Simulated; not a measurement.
# Rb2ZrF6: one candidate structure

Aim: relax Rb2ZrF6 from this start, structure reported for this formula (P-3m1, No. 164), and see where it ends.

Method: DFT r2SCAN, scalar-relativistic, plane waves, PAW.

## (1) The starting structure

It takes space group P-3m1 (No. 164, trigonal). The conventional cell has a = 6.160 Å, b = 6.160 Å, c = 4.820 Å, α = 90.00°, β = 90.00°, γ = 120.00°. Rb (site symmetry 3m) has 12 F at 2.94 to 3.12 Å in its first shell of neighbours. Around Zr (site symmetry -3m) lie 6 F at 2.04 Å. 

Coordinates:

```xyz
9
Lattice="6.1600 0.0000 0.0000 -3.0800 5.3347 0.0000 0.0000 0.0000 4.8200" Properties=species:S:1:pos:R:3 pbc="T T T"
Rb    0.0000    3.5565    3.3306
Rb    3.0800    1.7782    1.4894
Zr    0.0000    0.0000    0.0000
F    -1.5369    4.4438    0.9929
F     0.0000    1.7818    0.9929
F     1.5369    4.4438    0.9929
F     4.6169    0.8909    3.8271
F     1.5431    0.8909    3.8271
F     3.0800    3.5529    3.8271
```

## (2) Quick check of gap, pressure and forces

input.yaml

```yaml
crystal:
  lattice:
    - [6.160001521, 0.0, 0.0]
    - [-3.0800007605, 5.3347178046, 0.0]
    - [0.0, 0.0, 4.82]
  atoms:
    - { symbol: Rb, position: [0.3333333333, 0.6666666667, 0.691] }
    - { symbol: Rb, position: [0.6666666667, 0.3333333333, 0.309] }
    - { symbol: Zr, position: [0.0, 0.0, 0.0] }
    - { symbol: F, position: [0.167, 0.833, 0.206] }
    - { symbol: F, position: [0.167, 0.334, 0.206] }
    - { symbol: F, position: [0.666, 0.833, 0.206] }
    - { symbol: F, position: [0.833, 0.167, 0.794] }
    - { symbol: F, position: [0.334, 0.167, 0.794] }
    - { symbol: F, position: [0.833, 0.666, 0.794] }
basis:
  ecutwfc: 500
kpoints:
  mp_grid: { grid: [3, 3, 4] }
hamiltonian:
  xc: r2scan
scf:
  occupations: { method: gaussian, width: 0.1 }
  lower_state_search: "off"
output:
  forces: true
  stress: true
  eigenvalues: true
```

On the command line:

```console
$ dft run input.yaml --threads 1 --pin off --max-ram 2560MiB --backend cpu --events-out ev --progress --plain --runs-dir out
```

Standard output, shortened:

```text
Warning: RAYON_NUM_THREADS=1 ignored (pool sized by the plan → 1); use --threads N
[...]
Pseudopotentials: kind: paw
Pseudopotential: Rb, paw, valence charge 9, recommended cutoff 500 eV (meta_gga), Rb.paw
Pseudopotential: Zr, paw, valence charge 12, recommended cutoff 500 eV (meta_gga), Zr.paw
Pseudopotential: F, paw, valence charge 7, recommended cutoff 500 eV (meta_gga), F.paw
Functional definition: r2SCAN
[...]
Crystal: 9 atoms, lattice volume = 158.394 Å³
Basis set: ecut = 500 eV, 4025 PW (Γ), exchange–correlation on 180×180×144 points (64 copies of the dense FFT grid, shifted against one another)
Bands: 45, of which v1, the nominal top of the filled ones, is band 36 counted from 1 (35 counted from 0)
Symmetry: 12 space group operations
Space group: P-3m1 (ITA 164), of the structure as read, at distance tolerance 5.4e-5 Å
k-points: 10 of 36
[...]
SCF iter   1: F=-15624.854578 eV  HF=-15624.871190 eV  |F-HF|=1.66e-2  |Δ(HF+E_count)|=         —  Δρ=1.01e-2  dr2=1.99e-1  dr2_τ=2.40e-1  ethr=1.77e-3  ⟨swp⟩=6.5  Hψ=1831  notcnv=0  defer=5
[...]
SCF iter   7: F=-15624.967501 eV  HF=-15624.967501 eV  |F-HF|=2.32e-9  |Δ(HF+E_count)|=   1.44e-7  Δρ=2.28e-6  dr2=7.06e-9  dr2_τ=6.33e-10  ethr=1.39e-10  ⟨swp⟩=10.2  Hψ=2037  notcnv=0
[...]
SCF converged after 7 iterations
Free energy (F): -15624.967501 eV
[...]
E sigma→0 (E₀):  -15624.967501 eV
Fermi energy:    4.435861 eV
[...]
--- Forces (eV/Å), atoms counted from 1 ---
  atom   1  Rb     0.00000000     0.00000000     0.05974951
  atom   2  Rb    -0.00000000    -0.00000000    -0.05974951
  atom   3  Zr     0.00000000    -0.00000000    -0.00000000
  atom   4  F     -0.54435460     0.31428328     0.29744202
  atom   5  F      0.00000000    -0.62856655     0.29744202
  atom   6  F      0.54435460     0.31428328     0.29744202
  atom   7  F      0.54435460    -0.31428328    -0.29744202
  atom   8  F     -0.54435460    -0.31428328    -0.29744202
[...]
--- Stress (GPa, compression-positive) ---
       -2.850291       0.000000      -0.000000
        0.000000      -2.850291       0.000000
       -0.000000       0.000000      -0.103419
  P = ⅓ Tr σ = -1.9347 GPa (-19.347 kbar)
--- Band table (eV; the first three rows and the last of 10) ---
[...]
```

It took 13 s on 1 thread of Arm Neoverse V1, shared host; peak memory 0.73 GiB.

Read-out: pressure -1.9 GPa, largest force 0.70 eV/Å, gap on this mesh 6.74 eV. Stress or forces are large, so a loose relaxation on a coarse mesh comes first.

## (3) A loose first relaxation

Changes to input.yaml since step 2:

```diff
@@ -28 +28,6 @@
   eigenvalues: true
+relax:
+  adjacent_minimum: "off"
+  f_tol: 0.04
+  max_steps: 70
+  cell: { stress_tol: 0.4 }
```

On the command line:

```console
$ dft run input.yaml --threads 1 --pin off --max-ram 2560MiB --backend cpu --events-out ev --progress --plain --runs-dir out
```

Standard output:

```text
Warning: RAYON_NUM_THREADS=1 ignored (pool sized by the plan → 1); use --threads N
Engine: dft, aarch64-unknown-linux-gnu
[... 5 set-up lines as earlier in the session ...]
  parameter k0 = 0.174
  parameter k1 = 0.065
  parameter a1 = 4.9479
  exchange = r2scan_x(k0 = k0, k1 = k1, a1 = a1)
  correlation = r2scan_c
Crystal: 9 atoms, lattice volume = 158.394 Å³
Basis set: ecut = 500 eV, 4025 PW (Γ), exchange–correlation on 180×180×144 points (64 copies of the dense FFT grid, shifted against one another)
Bands: 45, of which v1, the nominal top of the filled ones, is band 36 counted from 1 (35 counted from 0)
[... 2 set-up lines as earlier in the session ...]
k-points: 10 of 36
Non-local potential: Rb, projectors of the file, l = 0: 3, l = 1: 2, l = 2: 2
Non-local potential: Zr, projectors of the file, l = 0: 3, l = 1: 2, l = 2: 2, l = 3: 2
Non-local potential: F, projectors of the file, l = 0: 2, l = 1: 2, l = 2: 1
PAW form: soft (Blöchl's): semilocal exchange-correlation on the pseudo side does not see the compensation charge
PAW frozen core: Rb, regenerated for the run's functional (the file was generated under x = pbe(κ = 0.804, μ = 0.2195149727645171), c = pbe(β = 0.06672455060314922))
PAW frozen core: Zr, regenerated for the run's functional (the file was generated under x = pbe(κ = 0.804, μ = 0.2195149727645171), c = pbe(β = 0.06672455060314922))
PAW frozen core: F, regenerated for the run's functional (the file was generated under x = pbe(κ = 0.804, μ = 0.2195149727645171), c = pbe(β = 0.06672455060314922))
PAW one-centre angular grid: Rb, 302 points (default); XC on 160 Gauss nodes
PAW one-centre angular grid: Zr, 590 points (default); XC on 160 Gauss nodes
PAW one-centre angular grid: F, 302 points (default); XC on 160 Gauss nodes
Initial density: superposition of atomic densities (neutral atoms: chi_scale 0, normalization atom), corrected by the library's trained network
Initial wavefunctions: pseudopotential atomic-orbital guess
Functional: x = r2scan, c = r2scan; τ floored in thin density (d = 2e-4 eV/Å³)
SCF iter   1: F=-15624.854578 eV  HF=-15624.871190 eV  |F-HF|=1.66e-2  |Δ(HF+E_count)|=         —  Δρ=1.01e-2  dr2=1.99e-1  dr2_τ=2.40e-1  ethr=1.77e-3  ⟨swp⟩=6.5  Hψ=1831  notcnv=0  defer=5
preconditioner: auto → Resta (q_TF=auto, 2.392 Å⁻¹)  ε∞=2.8  [insulator: Δε(μ)=7.173 eV  Ē_g=18.585 eV  σ=0.100 eV  W_gap=1.00  n_scr=32 (ndim 8)  ℏωp=24.7 eV  f_vac=0.088  D(μ)=0.00/eV (n_scr^D=0)  ε∞_Penn≈2.8]
SCF iter   2: F=-15624.964889 eV  HF=-15624.967859 eV  |F-HF|=2.97e-3  |Δ(HF+E_count)|=   9.67e-2  Δρ=4.80e-3  dr2=1.10e-2  dr2_τ=6.33e-3  ethr=2.77e-4  ⟨swp⟩=2.1  Hψ=916  notcnv=0  defer=39
SCF iter   3: F=-15624.967021 eV  HF=-15624.967805 eV  |F-HF|=7.83e-4  |Δ(HF+E_count)|=   5.43e-5  Δρ=1.85e-3  dr2=2.73e-3  dr2_τ=5.06e-4  ethr=1.52e-5  ⟨swp⟩=2.0  Hψ=811  notcnv=0  defer=39
SCF iter   4: F=-15624.967550 eV  HF=-15624.967553 eV  |F-HF|=2.84e-6  |Δ(HF+E_count)|=   2.51e-4  Δρ=3.21e-4  dr2=8.50e-5  dr2_τ=1.74e-5  ethr=3.79e-6  ⟨swp⟩=2.4  Hψ=684  notcnv=0  defer=39
SCF iter   5: F=-15624.967499 eV  HF=-15624.967499 eV  |F-HF|=2.42e-7  |Δ(HF+E_count)|=   5.41e-5  Δρ=4.60e-5  dr2=3.48e-6  dr2_τ=7.64e-7  ethr=1.18e-7  ⟨swp⟩=2.0  Hψ=686  notcnv=0  defer=39
SCF iter   6: F=-15624.967501 eV  HF=-15624.967500 eV  |F-HF|=1.08e-7  |Δ(HF+E_count)|=   1.24e-6  Δρ=1.15e-5  dr2=1.34e-7  dr2_τ=2.64e-8  ethr=4.84e-9  ⟨swp⟩=2.2  Hψ=688  notcnv=0  defer=39
SCF iter   7: F=-15624.967501 eV  HF=-15624.967501 eV  |F-HF|=2.31e-9  |Δ(HF+E_count)|=   1.44e-7  Δρ=2.28e-6  dr2=7.06e-9  dr2_τ=6.32e-10  ethr=1.39e-10  ⟨swp⟩=10.7  Hψ=2228  notcnv=0
SCF 1 converged in 7 iterations: F = -15624.967501 eV  dr2 = 7.06e-9
relax step   1: F+E_penalty+E_count = -15624.96750062 eV  Δ(F+E_penalty+E_count) = +0.000e0 eV  max|allowed force component| = 6.286e-1 eV/Å  Δτ_max = 0.0000 Å  P = -1.935 GPa  Ω = 158.394 Å³  (7 SCF iters, dr2 threshold 1.00e-7 eV, accepted)
Crystal: 9 atoms, lattice volume = 155.295 Å³
Basis set: ecut = 500 eV, 3941 PW (Γ), exchange–correlation on 180×180×144 points (64 copies of the dense FFT grid, shifted against one another)
Initial density: handed on by an earlier stage of this run
Initial wavefunctions: those handed on with the density
iter 1 solved again at ethr=5.57e-4 eV; its pass at ethr=3.10e-3 eV (dr2=4.01e-1 eV) is discarded
SCF iter   1: F=-15624.968299 eV  HF=-15625.434604 eV  |F-HF|=4.66e-1  |Δ(HF+E_count)|=         —  Δρ=2.24e-2  dr2=4.17e-1  dr2_τ=1.36e1  ethr=5.57e-4  ⟨swp⟩=1.2  Hψ=2415  notcnv=0
preconditioner: auto → Resta (q_TF=auto, 2.400 Å⁻¹)  ε∞=2.9  [insulator: Δε(μ)=7.234 eV  Ē_g=18.250 eV  σ=0.100 eV  W_gap=1.00  n_scr=32 (ndim 8)  ℏωp=24.9 eV  f_vac=0.079  D(μ)=0.00/eV (n_scr^D=0)  ε∞_Penn≈2.9]
SCF iter   2: F=-15625.182132 eV  HF=-15625.240005 eV  |F-HF|=5.79e-2  |Δ(HF+E_count)|=   1.95e-1  Δρ=9.83e-3  dr2=1.09e-1  dr2_τ=1.41e-2  ethr=5.57e-4  ⟨swp⟩=3.9  Hψ=1053  notcnv=0  defer=1
SCF iter   3: F=-15625.212304 eV  HF=-15625.212424 eV  |F-HF|=1.21e-4  |Δ(HF+E_count)|=   2.76e-2  Δρ=2.26e-3  dr2=4.79e-3  dr2_τ=1.96e-3  ethr=1.52e-4  ⟨swp⟩=2.3  Hψ=835  notcnv=0  defer=36
SCF iter   4: F=-15625.213240 eV  HF=-15625.213236 eV  |F-HF|=4.39e-6  |Δ(HF+E_count)|=   8.11e-4  Δρ=6.72e-4  dr2=5.61e-4  dr2_τ=5.02e-5  ethr=6.65e-6  ⟨swp⟩=2.0  Hψ=681  notcnv=0  defer=36
SCF iter   5: F=-15625.213151 eV  HF=-15625.213308 eV  |F-HF|=1.57e-4  |Δ(HF+E_count)|=   7.22e-5  Δρ=4.86e-4  dr2=2.38e-4  dr2_τ=2.57e-5  ethr=7.79e-7  ⟨swp⟩=2.0  Hψ=715  notcnv=0  defer=36
SCF iter   6: F=-15625.213267 eV  HF=-15625.213263 eV  |F-HF|=3.69e-6  |Δ(HF+E_count)|=   4.47e-5  Δρ=7.79e-5  dr2=5.89e-6  dr2_τ=6.35e-7  ethr=3.30e-7  ⟨swp⟩=2.0  Hψ=660  notcnv=0  defer=36
SCF iter   7: F=-15625.213268 eV  HF=-15625.213268 eV  |F-HF|=1.46e-7  |Δ(HF+E_count)|=   4.55e-6  Δρ=1.28e-5  dr2=2.01e-7  dr2_τ=3.20e-8  ethr=1.25e-9  ⟨swp⟩=11.7  Hψ=2361  notcnv=0
SCF 2 converged in 7 iterations: F = -15625.213268 eV  dr2 = 2.01e-7
relax step   2: F+E_penalty+E_count = -15625.21326817 eV  Δ(F+E_penalty+E_count) = -2.458e-1 eV  max|allowed force component| = 2.433e-1 eV/Å  Δτ_max = 0.1977 Å  P = -0.572 GPa  Ω = 155.295 Å³  energy of the carried Pulay correction = +1.923e-3 eV  (7 SCF iters, dr2 threshold 9.00e-7 eV, accepted)
Crystal: 9 atoms, lattice volume = 154.772 Å³
Basis set: ecut = 500 eV, 3917 PW (Γ), exchange–correlation on 180×180×144 points (64 copies of the dense FFT grid, shifted against one another)
iter 1 solved again at ethr=1.35e-4 eV; its pass at ethr=3.10e-3 eV (dr2=9.75e-2 eV) is discarded
SCF iter   1: F=-15625.200318 eV  HF=-15625.212330 eV  |F-HF|=1.20e-2  |Δ(HF+E_count)|=         —  Δρ=7.95e-3  dr2=1.00e-1  dr2_τ=1.14e0  ethr=1.35e-4  ⟨swp⟩=1.5  Hψ=2132  notcnv=0
preconditioner: auto → Resta (q_TF=auto, 2.402 Å⁻¹)  ε∞=2.8  [insulator: Δε(μ)=7.519 eV  Ē_g=18.590 eV  σ=0.100 eV  W_gap=1.00  n_scr=32 (ndim 8)  ℏωp=25.0 eV  f_vac=0.076  D(μ)=0.00/eV (n_scr^D=0)  ε∞_Penn≈2.8]
SCF iter   2: F=-15625.245323 eV  HF=-15625.258056 eV  |F-HF|=1.27e-2  |Δ(HF+E_count)|=   4.57e-2  Δρ=3.49e-3  dr2=2.05e-2  dr2_τ=1.45e-3  ethr=1.35e-4  ⟨swp⟩=2.9  Hψ=984  notcnv=0  defer=1
SCF iter   3: F=-15625.250646 eV  HF=-15625.251819 eV  |F-HF|=1.17e-3  |Δ(HF+E_count)|=   6.24e-3  Δρ=1.43e-3  dr2=2.22e-3  dr2_τ=2.45e-4  ethr=2.85e-5  ⟨swp⟩=2.0  Hψ=725  notcnv=0  defer=1
SCF iter   4: F=-15625.251570 eV  HF=-15625.251559 eV  |F-HF|=1.15e-5  |Δ(HF+E_count)|=   2.60e-4  Δρ=3.92e-4  dr2=2.51e-4  dr2_τ=2.81e-5  ethr=3.09e-6  ⟨swp⟩=2.0  Hψ=676  notcnv=0  defer=1
SCF iter   5: F=-15625.251570 eV  HF=-15625.251559 eV  |F-HF|=1.08e-5  |Δ(HF+E_count)|=   5.08e-7  Δρ=1.22e-4  dr2=2.70e-5  dr2_τ=2.56e-6  ethr=3.49e-7  ⟨swp⟩=3.0  Hψ=860  notcnv=0  defer=1
SCF iter   6: F=-15625.251572 eV  HF=-15625.251571 eV  |F-HF|=7.93e-7  |Δ(HF+E_count)|=   1.19e-5  Δρ=2.55e-5  dr2=9.71e-7  dr2_τ=1.30e-7  ethr=3.75e-8  ⟨swp⟩=2.0  Hψ=584  notcnv=0  defer=1
SCF iter   7: F=-15625.251572 eV  HF=-15625.251572 eV  |F-HF|=2.93e-8  |Δ(HF+E_count)|=   8.60e-7  Δρ=4.64e-6  dr2=3.06e-8  dr2_τ=3.55e-9  ethr=1.25e-9  ⟨swp⟩=7.8  Hψ=1932  notcnv=0
SCF 3 converged in 7 iterations: F = -15625.251572 eV  dr2 = 3.06e-8
relax step   3: F+E_penalty+E_count = -15625.25157230 eV  Δ(F+E_penalty+E_count) = -3.830e-2 eV  max|allowed force component| = 3.416e-2 eV/Å  Δτ_max = 0.0842 Å  P = -0.033 GPa  Ω = 154.772 Å³  energy of the carried Pulay correction = +2.254e-3 eV  (7 SCF iters, dr2 threshold 9.00e-7 eV, accepted)
Initial wavefunctions: pseudopotential atomic-orbital guess (no wavefunctions were taken with the density)
iter 1 solved again at ethr=1.59e-7 eV; its pass at ethr=3.10e-3 eV (dr2=1.15e-4 eV) is discarded
SCF iter   1: F=-15625.249376 eV  HF=-15625.249373 eV  |F-HF|=3.20e-6  |Δ(HF+E_count)|=         —  Δρ=8.93e-5  dr2=1.26e-6  dr2_τ=5.28e-6  ethr=1.59e-7  ⟨swp⟩=3.7  Hψ=3205  notcnv=0
preconditioner: auto → Resta (q_TF=auto, 2.402 Å⁻¹)  ε∞=2.8  [insulator: Δε(μ)=7.601 eV  Ē_g=18.630 eV  σ=0.100 eV  W_gap=1.00  n_scr=32 (ndim 8)  ℏωp=25.0 eV  f_vac=0.077  D(μ)=0.00/eV (n_scr^D=0)  ε∞_Penn≈2.8]
SCF iter   2: F=-15625.249307 eV  HF=-15625.249306 eV  |F-HF|=7.45e-7  |Δ(HF+E_count)|=   6.63e-5  Δρ=4.45e-5  dr2=3.73e-7  dr2_τ=5.95e-7  ethr=1.75e-9  ⟨swp⟩=2.0  Hψ=630  notcnv=0
SCF iter   3: F=-15625.249307 eV  HF=-15625.249307 eV  |F-HF|=6.42e-8  |Δ(HF+E_count)|=   8.17e-7  Δρ=1.32e-5  dr2=1.11e-7  dr2_τ=3.63e-8  ethr=5.19e-10  ⟨swp⟩=2.0  Hψ=750  notcnv=0
SCF iter   4: F=-15625.249307 eV  HF=-15625.249307 eV  |F-HF|=5.49e-10  |Δ(HF+E_count)|=   2.10e-9  Δρ=1.42e-6  dr2=2.10e-9  dr2_τ=3.69e-10  ethr=8.00e-12  ⟨swp⟩=4.8  Hψ=2070  notcnv=0
SCF 4 converged in 4 iterations: F = -15625.249307 eV  dr2 = 2.10e-9
relax step   4: F+E_penalty+E_count = -15625.24930713 eV  Δ(F+E_penalty+E_count) = +2.265e-3 eV  max|allowed force component| = 3.419e-2 eV/Å  Δτ_max = 0.0000 Å  P = -0.020 GPa  Ω = 154.772 Å³  stress off target by 1.11e-1 GPa  SCF on the basis re-selected at this cell (its energy is not comparable with the rows above)  (4 SCF iters)
basis re-selected at this cell: Δ(F+E_penalty+E_count) = +2.265e-3 eV, ΔP = +0.013 GPa vs the last step (what re-selecting the basis moved, of the pressure what is left beyond the Pulay correction that the steps carried, after the strain that the cell walked since its last selection, with what the two solves' SCF thresholds leave and, on support functions, any second-order correction that the steps lacked; it is no measure of the basis error at this ecutwfc). This SCF's stress stands 1.11e-1 GPa from its target on what of the cell is left free (relax.cell.stress_tol is 4.00e-1 GPa) and its largest allowed force component is 3.42e-2 eV/Å (relax.f_tol is 4.00e-2 eV/Å): within both
SCF converged after 4 iterations
Free energy (F): -15625.249307 eV
Harris-Foulkes:  -15625.249307 eV  (|F-HF|=5.49e-10)
Internal energy: -15625.249307 eV  (E = F + TS)
E sigma→0 (E₀):  -15625.249307 eV
Fermi energy:    4.955147 eV
--- Per-component energies (eV) ---
  E_band       = -603.791973
  E_kinetic    = 1970.683330
  E_local      = -5895.359628  (includes V_loc(G=0)·N_el)
  E_nonlocal   = 853.946213
  E_hartree    = 2085.521669
  E_xc         = -884.839759
  E_vxc        = -1217.193220  (∫ρ·V_xc dr)
  E_paw        = -9455.979565  (= ΣΔE_a)
  E_vpaw       = -568.359756  (= ΣTr[D̂ρ^β])
  E_aug_tail   = 0.006245  (compensation charges beyond the density's cutoff)
  E_vtau       = 81.441586  (kinetic-family band-sum trace: ∫τ·v_τ [+ j·A + Jᵃ·Aᵃ] dr)
  E_ewald      = -4298.580867
  E_core_change = -0.646946  (= ΣΔE_core)
  E_smearing   = -0.000000  (= −TS)
  E_closure    = -0.000000  (closes the sum)
  Σ components = -15625.249307   (vs F -15625.249307, Δ=0.00e0)
--- Forces (eV/Å), atoms counted from 1 ---
  atom   1  Rb     0.00000000    -0.00000000     0.03419279
  atom   2  Rb     0.00000000     0.00000000    -0.03419279
  atom   3  Zr     0.00000000     0.00000000     0.00000000
  atom   4  F     -0.01827066     0.01054857    -0.01067170
  atom   5  F      0.00000000    -0.02109714    -0.01067170
  atom   6  F      0.01827066     0.01054857    -0.01067170
  atom   7  F      0.01827066    -0.01054857     0.01067170
  atom   8  F     -0.01827066    -0.01054857     0.01067170
  atom   9  F      0.00000000     0.02109714     0.01067170
  max |Σ_I F_I| component: 3.47e-18 eV/Å
--- Stress (GPa, compression-positive) ---
       -0.085025       0.000000       0.000000
        0.000000      -0.085025      -0.000000
        0.000000      -0.000000       0.110605
  P = ⅓ Tr σ = -0.0198 GPa (-0.198 kbar)
--- Band table (eV; the first three rows and the last of 10) ---
  k-point 0: bands = ["-45.9916", "-24.0061", "-24.0061", "-23.8972", "-21.5552", "-21.4543", "-19.5159", "-19.4590", "-19.4590", "-18.5376", "-18.4822", "-18.4822", "-5.3166", "-5.3166", "-5.1519", "-4.9899", "-4.9899", "-4.9320", "-0.9873", "-0.9873", "-0.8391", "-0.6441", "-0.3722", "-0.3722", "0.1663", "0.2512", "0.2512", "0.4598", "0.4598", "0.4917", "0.8675", "0.8675", "1.0617", "1.0789", "1.0789", "1.1540", "8.7553", "8.8662", "8.8662", "9.6813", "12.7984", "12.7984", "12.9135", "13.4242", "13.4242"]
  k-point 1: bands = ["-45.9915", "-24.0031", "-24.0031", "-23.9072", "-21.5304", "-21.4561", "-19.5043", "-19.4811", "-19.4811", "-18.5705", "-18.4616", "-18.4616", "-5.2912", "-5.2912", "-5.1221", "-5.0476", "-5.0476", "-4.9897", "-1.0134", "-1.0134", "-0.6724", "-0.5977", "-0.5035", "-0.5035", "0.2581", "0.2871", "0.2871", "0.5567", "0.6440", "0.6440", "0.7126", "0.8403", "0.8403", "1.0816", "1.1393", "1.1393", "8.8696", "8.9142", "8.9142", "10.3719", "12.3761", "12.3761", "12.6717", "12.6717", "12.9458"]
  k-point 2: bands = ["-45.9914", "-24.0001", "-24.0001", "-23.9171", "-21.5011", "-21.4623", "-19.5024", "-19.5024", "-19.4919", "-18.6043", "-18.4419", "-18.4419", "-5.2492", "-5.2492", "-5.1211", "-5.1211", "-5.0806", "-5.0575", "-1.0361", "-1.0361", "-0.6091", "-0.6029", "-0.6029", "-0.1448", "-0.0383", "0.2824", "0.2824", "0.4584", "0.6476", "0.8119", "0.8119", "0.9177", "0.9177", "0.9835", "1.1163", "1.1163", "8.9671", "8.9671", "8.9878", "11.8716", "11.9300", "11.9595", "11.9595", "12.4354", "12.4354"]
  k-point 9: bands = ["-45.9914", "-24.0027", "-24.0027", "-23.9126", "-21.4799", "-21.4799", "-19.5198", "-19.5198", "-19.4470", "-18.5781", "-18.4672", "-18.4672", "-5.2110", "-5.2110", "-5.1904", "-4.9938", "-4.9787", "-4.9787", "-1.1302", "-1.1302", "-0.6487", "-0.6487", "-0.4598", "0.0028", "0.0894", "0.0894", "0.1483", "0.4678", "0.6186", "0.6186", "0.6294", "0.8436", "0.8984", "0.8984", "1.0677", "1.0677", "8.9957", "8.9957", "9.0651", "12.1735", "12.1735", "12.8157", "13.0160", "13.0160", "13.2439"]
--- Relaxed structure (3 steps of the walk, 3 accepted, 1 SCFs on fresh bases) ---
  F+E_penalty+E_count = -15625.24930713 eV   max|allowed force component| = 3.419e-2 eV/Å   (the final SCF, on the basis selected at the relaxed cell)
  cell:  # Å, volume = 154.7719 Å³
    - [6.130814278674231, -1.9368656095309447e-33, -8.335132558063535e-18]
    - [-3.0654071393371156, 5.309440911216252, 4.167566279031769e-18]
    - [-6.521968995083338e-18, -1.143799305655048e-33, 4.754721052463589]
  atoms:
    - { symbol: Rb, position: [0.33333333333333326, 0.6666666666666666, 0.6943609997805748] }
    - { symbol: Rb, position: [0.6666666666666666, 0.3333333333333332, 0.30563900021942514] }
    - { symbol: Zr, position: [-2.613220921828974e-20, -6.257647906722396e-34, 9.597363629193948e-19] }
    - { symbol: F, position: [0.15924030140149364, 0.8407596985985062, 0.23111430693079715] }
    - { symbol: F, position: [0.1592403014014936, 0.3184806028029872, 0.23111430693079715] }
    - { symbol: F, position: [0.6815193971970126, 0.8407596985985062, 0.23111430693079715] }
    - { symbol: F, position: [0.8407596985985063, 0.1592403014014936, 0.7688856930692027] }
    - { symbol: F, position: [0.3184806028029872, 0.1592403014014936, 0.7688856930692027] }
    - { symbol: F, position: [0.8407596985985062, 0.6815193971970127, 0.7688856930692027] }
```

It took 50 s on 1 thread of Arm Neoverse V1, shared host; peak memory 0.75 GiB.

Step by step:

| step | E - E(step 1) (eV/cell) | largest force component (eV/Å) | pressure (GPa) | volume (Å³) |
| --- | --- | --- | --- | --- |
| 1 | 0.0000 | 0.6286 | -1.93 | 158.39 |
| 2 | -0.2458 | 0.2433 | -0.57 | 155.29 |
| 3 | -0.2841 | 0.0342 | -0.03 | 154.77 |
| 4 | -0.2818 | 0.0342 | -0.02 | 154.77 |

Step 1 is the start. Step 4 repeats the geometry before it on a plane-wave basis chosen anew for that cell, so its energy need not be comparable with the rows above.

|  | before | after | change |
| --- | --- | --- | --- |
| a (Å) | 6.160 | 6.131 | -0.5 % |
| b (Å) | 6.160 | 6.131 | -0.5 % |
| c (Å) | 4.820 | 4.755 | -1.4 % |
| volume (Å³/atom) | 17.60 | 17.20 | -2.3 % |
| shortest distance (Å) | 2.040 | 2.017 | -1.1 % |
| space group (0.01 Å) | P-3m1 | P-3m1 | same |

Forces and stress were held to the start's 12 operations: a distortion of lower symmetry was not tested.

(Continued in part 2 of 2.)
